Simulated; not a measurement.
# GaCF (singlet): PBE, BLYP, r2SCAN, PBE0, B3LYP, wB97M-V, HSE06 over vertical spin and charge gaps and displaced geometries, cc-pVDZ

Aim: run GaCF (singlet) with these functionals over vertical spin and charge gaps and displaced geometries, and hold them against the top wave-function level at the same points.

Computed with an electronic-structure code, Gaussian basis. Level: cc-pVDZ, all electrons in the functionals.

The runs, in order: PBE, BLYP, r2SCAN, PBE0, B3LYP, wB97M-V, HSE06, at charge 0, singlet; charge 0, triplet; charge 1, doublet; displaced geometry v1; displaced geometry v2 (not every functional at every point).

17 further runs of the same task are left out: 2 for a known fault of the program, 6 that didn't finish, 9 set aside as unsound or not needed. Runs told in other sessions of the task aren't counted.

### 1 What is computed

The geometry is a PBE0/def2-TZVP stationary point (not a proven minimum). No spin-orbit coupling is included. The filled d shell of Ga may be among the frozen orbitals whatever the setting's name suggests.

3 atoms, charge 0, spin multiplicity 1.

Atoms are counted from 1 here; the program's logs count them from 0.

Bond lengths: F1–C2 1.285 Å, C2–Ga3 1.971 Å. Angles: F1–C2–Ga3 140.9°.

As a file:

```mol
CFGa
  3D, bonds by distance, orders not assigned

  3  2  0  0  0  0  0  0  0  0999 V2000
    0.0000   -0.1643    2.2653 F   0  0
    0.0000    0.4071    1.1138 C   0  0
    0.0000   -0.0254   -0.8091 Ga  0  0
  1  2  8  0
  2  3  8  0
M  END
```

No dispersion term is added; wB97M-V holds VV10 nonlocal correlation. B3LYP takes the VWN-RPA correlation. HSE06 is the plane-wave form.

The geometry shown and the zero of energy belong to the point charge 0, singlet. The yardstick, UCCSD(T), and other wave-function levels (R restricted, U unrestricted, valence and pair active spaces) come from earlier runs.

### 2 PBE, charge 0, singlet

in.yaml reads:

```yaml
crystal:
  periodic: [false, false, false]
  atoms:
    - {symbol: F, position_ang: [0.000000, -0.164264, 2.265255]}
    - {symbol: C, position_ang: [0.000000, 0.407076, 1.113784]}
    - {symbol: Ga, position_ang: [0.000000, -0.025365, -0.809110]}
basis:
  gaussian: {orbitals: cc-pVDZ}
magnetization: {spin_polarized: true, initial_magnetization: 0}
hamiltonian: {xc: {name: PBE}}
output: {orbitals: {seedname: orbitals}}
```

Command:

```bash
> dft run in.yaml --threads 1 --pin off --events-out ev --progress --plain --max-ram 2393MiB
```

The log of the run (excerpt; [...] marks lines left out):

```text
Functional definition: PBE
  name "PBE"
  cite "Perdew, Burke & Ernzerhof, Phys. Rev. Lett. 77, 3865 (1996) doi:10.1103/PhysRevLett.77.3865"
  parent pbe
[...]
694 factors; their error is unknown
[...]
mean field -56115.53397092 eV, -2062.2078369564 hartree, gradient 9.2e-6 eV, S^2 1.001105; 13 other end points of the search recorded, 0 dependent functions left out
reference -56115.53399837 eV, -2062.2078379649 hartree; 23, 23 occupied and 32, 32 virtual orbitals, 694 factors
Total energy: -56115.53399837 eV, -2062.2078379649 hartree
```

It took 17 s on 1 thread of Arm Neoverse V1, shared host.

From the report: ⟨S²⟩ of the determinant 1.001 (pure singlet: 0.00). The determinant of PBE (⟨S²⟩ 1.00) is far from a pure spin state, so its energy mixes those of several spin states; that is harmless only where they are near-degenerate.

### 3 PBE, charge 0, triplet

in.yaml, as its differences from that of step 2:

```diff
@@ -8,3 +8,3 @@
   gaussian: {orbitals: cc-pVDZ}
-magnetization: {spin_polarized: true, initial_magnetization: 0}
+magnetization: {spin_polarized: true, initial_magnetization: 2}
 hamiltonian: {xc: {name: PBE}}
```

Same command.

The log of the run (excerpt; [...] marks lines left out):

```text
Functional definition: PBE
  name "PBE"
  cite "Perdew, Burke & Ernzerhof, Phys. Rev. Lett. 77, 3865 (1996) doi:10.1103/PhysRevLett.77.3865"
  parent pbe
[...]
694 factors; their error is unknown
[...]
mean field -56115.79864411 eV, -2062.2175635167 hartree, gradient 1.6e-5 eV, S^2 2.015306; 0 other end points of the search recorded, 0 dependent functions left out
reference -56115.79867314 eV, -2062.2175645833 hartree; 24, 22 occupied and 31, 33 virtual orbitals, 694 factors
Total energy: -56115.79867314 eV, -2062.2175645833 hartree
```

Wall time 1.4 s (1 thread of Arm Neoverse V1, shared host).

From the report: ⟨S²⟩ of the determinant 2.015 (pure triplet: 2.00).

From charge 0, singlet: -25.5 kJ/mol.

### 4 PBE, charge 1, doublet

in.yaml, as its differences from that of step 3:

```diff
@@ -8,3 +8,4 @@
   gaussian: {orbitals: cc-pVDZ}
-magnetization: {spin_polarized: true, initial_magnetization: 2}
+total_charge: 1
+magnetization: {spin_polarized: true, initial_magnetization: 1}
 hamiltonian: {xc: {name: PBE}}
```

Launched as before.

The log of the run (excerpt; [...] marks lines left out):

```text
Functional definition: PBE
  name "PBE"
  cite "Perdew, Burke & Ernzerhof, Phys. Rev. Lett. 77, 3865 (1996) doi:10.1103/PhysRevLett.77.3865"
  parent pbe
[...]
694 factors; their error is unknown
[...]
mean field -56107.68555745 eV, -2061.9194130810 hartree, gradient 5.8e-6 eV, S^2 0.770809; 6 other end points of the search recorded, 0 dependent functions left out
reference -56107.68558657 eV, -2061.9194141513 hartree; 23, 22 occupied and 32, 33 virtual orbitals, 694 factors
Total energy: -56107.68558657 eV, -2061.9194141513 hartree
```

Wall time 4.6 s (1 thread of Arm Neoverse V1, shared host).

From the report: ⟨S²⟩ of the determinant 0.771 (pure doublet: 0.75).

From charge 0, singlet: +757.3 kJ/mol.

### 5 PBE, displaced geometry v1

in.yaml reads:

```yaml
crystal:
  periodic: [false, false, false]
  atoms:
    - {symbol: F, position_ang: [-0.032523, -0.192218, 2.303800]}
    - {symbol: C, position_ang: [-0.033356, 0.362979, 1.141176]}
    - {symbol: Ga, position_ang: [0.014608, -0.010152, -0.824331]}
basis:
  gaussian: {orbitals: cc-pVDZ}
magnetization: {spin_polarized: true, initial_magnetization: 0}
hamiltonian: {xc: {name: PBE}}
output: {orbitals: {seedname: orbitals}}
```

The command is unchanged.

The log of the run (excerpt; [...] marks lines left out):

```text
Functional definition: PBE
  name "PBE"
  cite "Perdew, Burke & Ernzerhof, Phys. Rev. Lett. 77, 3865 (1996) doi:10.1103/PhysRevLett.77.3865"
  parent pbe
[...]
694 factors; their error is unknown
[...]
mean field -56115.56219566 eV, -2062.2088741964 hartree, gradient 7.4e-6 eV, S^2 1.003792; 13 other end points of the search recorded, 0 dependent functions left out
reference -56115.56222302 eV, -2062.2088752018 hartree; 23, 23 occupied and 32, 32 virtual orbitals, 694 factors
Total energy: -56115.56222302 eV, -2062.2088752018 hartree
```

Run time: 18 s. Hardware: 1 thread of Arm Neoverse V1, shared host.

From the report: ⟨S²⟩ of the determinant 1.004 (pure singlet: 0.00). The determinant of PBE (⟨S²⟩ 1.00) is far from a pure spin state, so its energy mixes those of several spin states; that is harmless only where they are near-degenerate.

From charge 0, singlet: -2.7 kJ/mol.

### 6 PBE, displaced geometry v2

in.yaml reads:

```yaml
crystal:
  periodic: [false, false, false]
  atoms:
    - {symbol: F, position_ang: [0.080745, -0.148616, 2.261510]}
    - {symbol: C, position_ang: [-0.084130, 0.431098, 1.121633]}
    - {symbol: Ga, position_ang: [-0.007509, -0.033767, -0.809441]}
basis:
  gaussian: {orbitals: cc-pVDZ}
magnetization: {spin_polarized: true, initial_magnetization: 0}
hamiltonian: {xc: {name: PBE}}
output: {orbitals: {seedname: orbitals}}
```

The command is unchanged.

The log of the run (excerpt; [...] marks lines left out):

```text
Functional definition: PBE
  name "PBE"
  cite "Perdew, Burke & Ernzerhof, Phys. Rev. Lett. 77, 3865 (1996) doi:10.1103/PhysRevLett.77.3865"
  parent pbe
[...]
694 factors; their error is unknown
[...]
mean field -56115.54426198 eV, -2062.2082151457 hartree, gradient 4.2e-6 eV, S^2 1.001416; 13 other end points of the search recorded, 0 dependent functions left out
reference -56115.54428952 eV, -2062.2082161579 hartree; 23, 23 occupied and 32, 32 virtual orbitals, 694 factors
Total energy: -56115.54428952 eV, -2062.2082161579 hartree
```

Run time: 17 s. Hardware: 1 thread of Arm Neoverse V1, shared host.

From the report: ⟨S²⟩ of the determinant 1.001 (pure singlet: 0.00). The determinant of PBE (⟨S²⟩ 1.00) is far from a pure spin state, so its energy mixes those of several spin states; that is harmless only where they are near-degenerate.

From charge 0, singlet: -1.0 kJ/mol.

### 7 BLYP, charge 0, singlet

in.yaml reads:

```yaml
crystal:
  periodic: [false, false, false]
  atoms:
    - {symbol: F, position_ang: [0.000000, -0.164264, 2.265255]}
    - {symbol: C, position_ang: [0.000000, 0.407076, 1.113784]}
    - {symbol: Ga, position_ang: [0.000000, -0.025365, -0.809110]}
basis:
  gaussian: {orbitals: cc-pVDZ}
magnetization: {spin_polarized: true, initial_magnetization: 0}
hamiltonian: {xc: {name: BLYP}}
```

The command is unchanged.

The log of the run (excerpt; [...] marks lines left out):

```text
Functional definition: BLYP
  name "BLYP"
  cite "Becke, Phys. Rev. A 38, 3098 (1988) doi:10.1103/PhysRevA.38.3098"
  cite "Lee, Yang & Parr, Phys. Rev. B 37, 785 (1988) doi:10.1103/PhysRevB.37.785"
[...]
694 factors; their error is unknown
[...]
mean field -56128.94146331 eV, -2062.7005532137 hartree, gradient 8.4e-6 eV, S^2 0.998493; 13 other end points of the search recorded, 0 dependent functions left out
reference -56128.94169100 eV, -2062.7005615812 hartree; 23, 23 occupied and 32, 32 virtual orbitals, 694 factors
Total energy: -56128.94169100 eV, -2062.7005615812 hartree
```

It took 17 s on 1 thread of Arm Neoverse V1, shared host.

From the report: ⟨S²⟩ of the determinant 0.998 (pure singlet: 0.00). The determinant of BLYP (⟨S²⟩ 1.00) is far from a pure spin state, so its energy mixes those of several spin states; that is harmless only where they are near-degenerate.

### 8 BLYP, displaced geometry v2

in.yaml reads:

```yaml
crystal:
  periodic: [false, false, false]
  atoms:
    - {symbol: F, position_ang: [0.080745, -0.148616, 2.261510]}
    - {symbol: C, position_ang: [-0.084130, 0.431098, 1.121633]}
    - {symbol: Ga, position_ang: [-0.007509, -0.033767, -0.809441]}
basis:
  gaussian: {orbitals: cc-pVDZ}
magnetization: {spin_polarized: true, initial_magnetization: 0}
hamiltonian: {xc: {name: BLYP}}
```

Same command.

The log of the run (excerpt; [...] marks lines left out):

```text
Functional definition: BLYP
  name "BLYP"
  cite "Becke, Phys. Rev. A 38, 3098 (1988) doi:10.1103/PhysRevA.38.3098"
  cite "Lee, Yang & Parr, Phys. Rev. B 37, 785 (1988) doi:10.1103/PhysRevB.37.785"
[...]
694 factors; their error is unknown
[...]
mean field -56128.95644131 eV, -2062.7011036451 hartree, gradient 1.0e-5 eV, S^2 0.998732; 13 other end points of the search recorded, 0 dependent functions left out
reference -56128.95667005 eV, -2062.7011120509 hartree; 23, 23 occupied and 32, 32 virtual orbitals, 694 factors
Total energy: -56128.95667005 eV, -2062.7011120509 hartree
```

Wall time 18 s (1 thread of Arm Neoverse V1, shared host).

From the report: ⟨S²⟩ of the determinant 0.999 (pure singlet: 0.00). The determinant of BLYP (⟨S²⟩ 1.00) is far from a pure spin state, so its energy mixes those of several spin states; that is harmless only where they are near-degenerate.

From charge 0, singlet: -1.4 kJ/mol.

### 9 r2SCAN, charge 0, singlet

in.yaml reads:

```yaml
crystal:
  periodic: [false, false, false]
  atoms:
    - {symbol: F, position_ang: [0.000000, -0.164264, 2.265255]}
    - {symbol: C, position_ang: [0.000000, 0.407076, 1.113784]}
    - {symbol: Ga, position_ang: [0.000000, -0.025365, -0.809110]}
basis:
  gaussian: {orbitals: cc-pVDZ}
magnetization: {spin_polarized: true, initial_magnetization: 0}
hamiltonian: {xc: {name: r2SCAN}}
output: {forces: true}
```

The command is unchanged.

The log of the run:

```text
Functional definition: r2SCAN
  name "r2SCAN"
  cite "Furness, Kaplan, Ning, Perdew & Sun, J. Phys. Chem. Lett. 11, 8208 (2020) doi:10.1021/acs.jpclett.0c02405"
  cite "Furness, Kaplan, Ning, Perdew & Sun, J. Phys. Chem. Lett. 11, 9248 (2020) doi:10.1021/acs.jpclett.0c03077"
  parent r2scan
  parameter k0 = 0.174
  parameter k1 = 0.065
  parameter a1 = 4.9479
  exchange = r2scan_x(k0 = k0, k1 = k1, a1 = a1)
  correlation = r2scan_c
694 factors; their error is unknown
mean field evaluation 1: about -56120.7381 eV, gradient 2.3e1 eV
mean field evaluation 2: about -56097.3339 eV, gradient 5.1e1 eV
mean field evaluation 4: about -56124.1243 eV, gradient 4.6e0 eV
mean field evaluation 8: about -56123.9243 eV, gradient 3.4e0 eV
mean field evaluation 16: about -56124.7265 eV, gradient 3.5e0 eV
mean field evaluation 32: about -56125.1378 eV, gradient 1.3e-6 eV
mean field evaluation 64: about -56125.1355 eV, gradient 6.6e-2 eV
mean field evaluation 96: about -56124.9413 eV, gradient 4.0e0 eV
mean field evaluation 128: about -56125.1355 eV, gradient 9.2e-5 eV
mean field evaluation 160: about -56125.0897 eV, gradient 2.1e0 eV
mean field -56125.13780568 eV, -2062.5607713741 hartree, gradient 1.6e-9 eV, S^2 1.023925; 11 other end points of the search recorded, 0 dependent functions left out
the calculation of the forces begins
reference -56125.13781660 eV, -2062.5607717753 hartree; 23, 23 occupied and 32, 32 virtual orbitals, 694 factors
Total energy: -56125.13781660 eV, -2062.5607717753 hartree
Atom 0 at     0.000000    -0.164264     2.265255 Å, force     0.000000    -0.457410     1.173024 eV/Å
Atom 1 at     0.000000     0.407076     1.113784 Å, force    -0.000000     0.501461    -0.645306 eV/Å
Atom 2 at     0.000000    -0.025365    -0.809110 Å, force     0.000000    -0.044051    -0.527718 eV/Å
Dipole moment:    -0.000000    -0.093660    -0.026448 e Å
```

Wall time 61 s (1 thread of Arm Neoverse V1, shared host).

From the report: ⟨S²⟩ of the determinant 1.024 (pure singlet: 0.00). The determinant of r2SCAN (⟨S²⟩ 1.02) is far from a pure spin state, so its energy mixes those of several spin states; that is harmless only where they are near-degenerate.

### 10 r2SCAN, charge 0, triplet

in.yaml, as its differences from that of step 9:

```diff
@@ -8,4 +8,3 @@
   gaussian: {orbitals: cc-pVDZ}
-magnetization: {spin_polarized: true, initial_magnetization: 0}
+magnetization: {spin_polarized: true, initial_magnetization: 2}
 hamiltonian: {xc: {name: r2SCAN}}
-output: {forces: true}
```

Launched as before.

The log of the run (excerpt; [...] marks lines left out):

```text
Functional definition: r2SCAN
  name "r2SCAN"
  cite "Furness, Kaplan, Ning, Perdew & Sun, J. Phys. Chem. Lett. 11, 8208 (2020) doi:10.1021/acs.jpclett.0c02405"
  cite "Furness, Kaplan, Ning, Perdew & Sun, J. Phys. Chem. Lett. 11, 9248 (2020) doi:10.1021/acs.jpclett.0c03077"
  parent r2scan
[...]
694 factors; their error is unknown
[...]
mean field -56125.42486675 eV, -2062.5713206737 hartree, gradient 6.7e-5 eV, S^2 2.044172; 0 other end points of the search recorded, 0 dependent functions left out
reference -56125.42487786 eV, -2062.5713210819 hartree; 24, 22 occupied and 31, 33 virtual orbitals, 694 factors
Total energy: -56125.42487786 eV, -2062.5713210819 hartree
```

Wall time 4.6 s (1 thread of Arm Neoverse V1, shared host).

From the report: ⟨S²⟩ of the determinant 2.044 (pure triplet: 2.00).

From charge 0, singlet: -27.7 kJ/mol.

### 11 r2SCAN, charge 1, doublet

in.yaml, as its differences from that of step 10:

```diff
@@ -8,3 +8,4 @@
   gaussian: {orbitals: cc-pVDZ}
-magnetization: {spin_polarized: true, initial_magnetization: 2}
+total_charge: 1
+magnetization: {spin_polarized: true, initial_magnetization: 1}
 hamiltonian: {xc: {name: r2SCAN}}
```

The command is unchanged.

The log of the run (excerpt; [...] marks lines left out):

```text
Functional definition: r2SCAN
  name "r2SCAN"
  cite "Furness, Kaplan, Ning, Perdew & Sun, J. Phys. Chem. Lett. 11, 8208 (2020) doi:10.1021/acs.jpclett.0c02405"
  cite "Furness, Kaplan, Ning, Perdew & Sun, J. Phys. Chem. Lett. 11, 9248 (2020) doi:10.1021/acs.jpclett.0c03077"
  parent r2scan
[...]
694 factors; their error is unknown
[...]
mean field -56117.06057946 eV, -2062.2639387852 hartree, gradient 1.1e-5 eV, S^2 0.887188; 7 other end points of the search recorded, 0 dependent functions left out
reference -56117.06059026 eV, -2062.2639391823 hartree; 23, 22 occupied and 32, 33 virtual orbitals, 694 factors
Total energy: -56117.06059026 eV, -2062.2639391823 hartree
```

It took 21 s on 1 thread of Arm Neoverse V1, shared host.

From the report: ⟨S²⟩ of the determinant 0.887 (pure doublet: 0.75).

From charge 0, singlet: +779.3 kJ/mol.

### 12 r2SCAN, displaced geometry v1

in.yaml reads:

```yaml
crystal:
  periodic: [false, false, false]
  atoms:
    - {symbol: F, position_ang: [-0.032523, -0.192218, 2.303800]}
    - {symbol: C, position_ang: [-0.033356, 0.362979, 1.141176]}
    - {symbol: Ga, position_ang: [0.014608, -0.010152, -0.824331]}
basis:
  gaussian: {orbitals: cc-pVDZ}
magnetization: {spin_polarized: true, initial_magnetization: 0}
hamiltonian: {xc: {name: r2SCAN}}
```

Launched as before.

The log of the run (excerpt; [...] marks lines left out):

```text
Functional definition: r2SCAN
  name "r2SCAN"
  cite "Furness, Kaplan, Ning, Perdew & Sun, J. Phys. Chem. Lett. 11, 8208 (2020) doi:10.1021/acs.jpclett.0c02405"
  cite "Furness, Kaplan, Ning, Perdew & Sun, J. Phys. Chem. Lett. 11, 9248 (2020) doi:10.1021/acs.jpclett.0c03077"
  parent r2scan
[...]
694 factors; their error is unknown
[...]
mean field -56125.15735641 eV, -2062.5614898499 hartree, gradient 5.1e-6 eV, S^2 1.022863; 11 other end points of the search recorded, 0 dependent functions left out
reference -56125.15736730 eV, -2062.5614902503 hartree; 23, 23 occupied and 32, 32 virtual orbitals, 694 factors
Total energy: -56125.15736730 eV, -2062.5614902503 hartree
```

Run time: 64 s. Hardware: 1 thread of Arm Neoverse V1, shared host.

From the report: ⟨S²⟩ of the determinant 1.023 (pure singlet: 0.00). The determinant of r2SCAN (⟨S²⟩ 1.02) is far from a pure spin state, so its energy mixes those of several spin states; that is harmless only where they are near-degenerate.

From charge 0, singlet: -1.9 kJ/mol.

### 13 r2SCAN, displaced geometry v2

in.yaml reads:

```yaml
crystal:
  periodic: [false, false, false]
  atoms:
    - {symbol: F, position_ang: [0.080745, -0.148616, 2.261510]}
    - {symbol: C, position_ang: [-0.084130, 0.431098, 1.121633]}
    - {symbol: Ga, position_ang: [-0.007509, -0.033767, -0.809441]}
basis:
  gaussian: {orbitals: cc-pVDZ}
magnetization: {spin_polarized: true, initial_magnetization: 0}
hamiltonian: {xc: {name: r2SCAN}}
output: {forces: true}
```

Same command.

The log of the run:

```text
Functional definition: r2SCAN
  name "r2SCAN"
  cite "Furness, Kaplan, Ning, Perdew & Sun, J. Phys. Chem. Lett. 11, 8208 (2020) doi:10.1021/acs.jpclett.0c02405"
  cite "Furness, Kaplan, Ning, Perdew & Sun, J. Phys. Chem. Lett. 11, 9248 (2020) doi:10.1021/acs.jpclett.0c03077"
  parent r2scan
  parameter k0 = 0.174
  parameter k1 = 0.065
  parameter a1 = 4.9479
  exchange = r2scan_x(k0 = k0, k1 = k1, a1 = a1)
  correlation = r2scan_c
694 factors; their error is unknown
mean field evaluation 1: about -56120.6039 eV, gradient 2.4e1 eV
mean field evaluation 2: about -56096.1252 eV, gradient 5.2e1 eV
mean field evaluation 4: about -56124.1148 eV, gradient 4.8e0 eV
mean field evaluation 8: about -56124.2724 eV, gradient 1.0e0 eV
mean field evaluation 16: about -56124.6424 eV, gradient 1.4e0 eV
mean field evaluation 32: about -56125.1432 eV, gradient 4.6e-8 eV
mean field evaluation 64: about -56125.1408 eV, gradient 6.8e-2 eV
mean field evaluation 96: about -56125.1397 eV, gradient 2.5e-1 eV
mean field evaluation 128: about -56125.1407 eV, gradient 1.3e-6 eV
mean field evaluation 160: about -56125.0942 eV, gradient 2.2e0 eV
mean field -56125.14317152 eV, -2062.5609685650 hartree, gradient 2.4e-9 eV, S^2 1.025178; 11 other end points of the search recorded, 0 dependent functions left out
the calculation of the forces begins
reference -56125.14318247 eV, -2062.5609689673 hartree; 23, 23 occupied and 32, 32 virtual orbitals, 694 factors
Total energy: -56125.14318247 eV, -2062.5609689673 hartree
Atom 0 at     0.080745    -0.148616     2.261510 Å, force     0.116942    -0.392116     1.048494 eV/Å
Atom 1 at    -0.084130     0.431098     1.121633 Å, force    -0.110460     0.393809    -0.695419 eV/Å
Atom 2 at    -0.007509    -0.033767    -0.809441 Å, force    -0.006482    -0.001693    -0.353075 eV/Å
Dipole moment:     0.023375    -0.099134    -0.051758 e Å
```

Run time: 62 s. Hardware: 1 thread of Arm Neoverse V1, shared host.

From the report: ⟨S²⟩ of the determinant 1.025 (pure singlet: 0.00). The determinant of r2SCAN (⟨S²⟩ 1.03) is far from a pure spin state, so its energy mixes those of several spin states; that is harmless only where they are near-degenerate.

From charge 0, singlet: -0.5 kJ/mol.

(Part 1 of 3 ends here.)
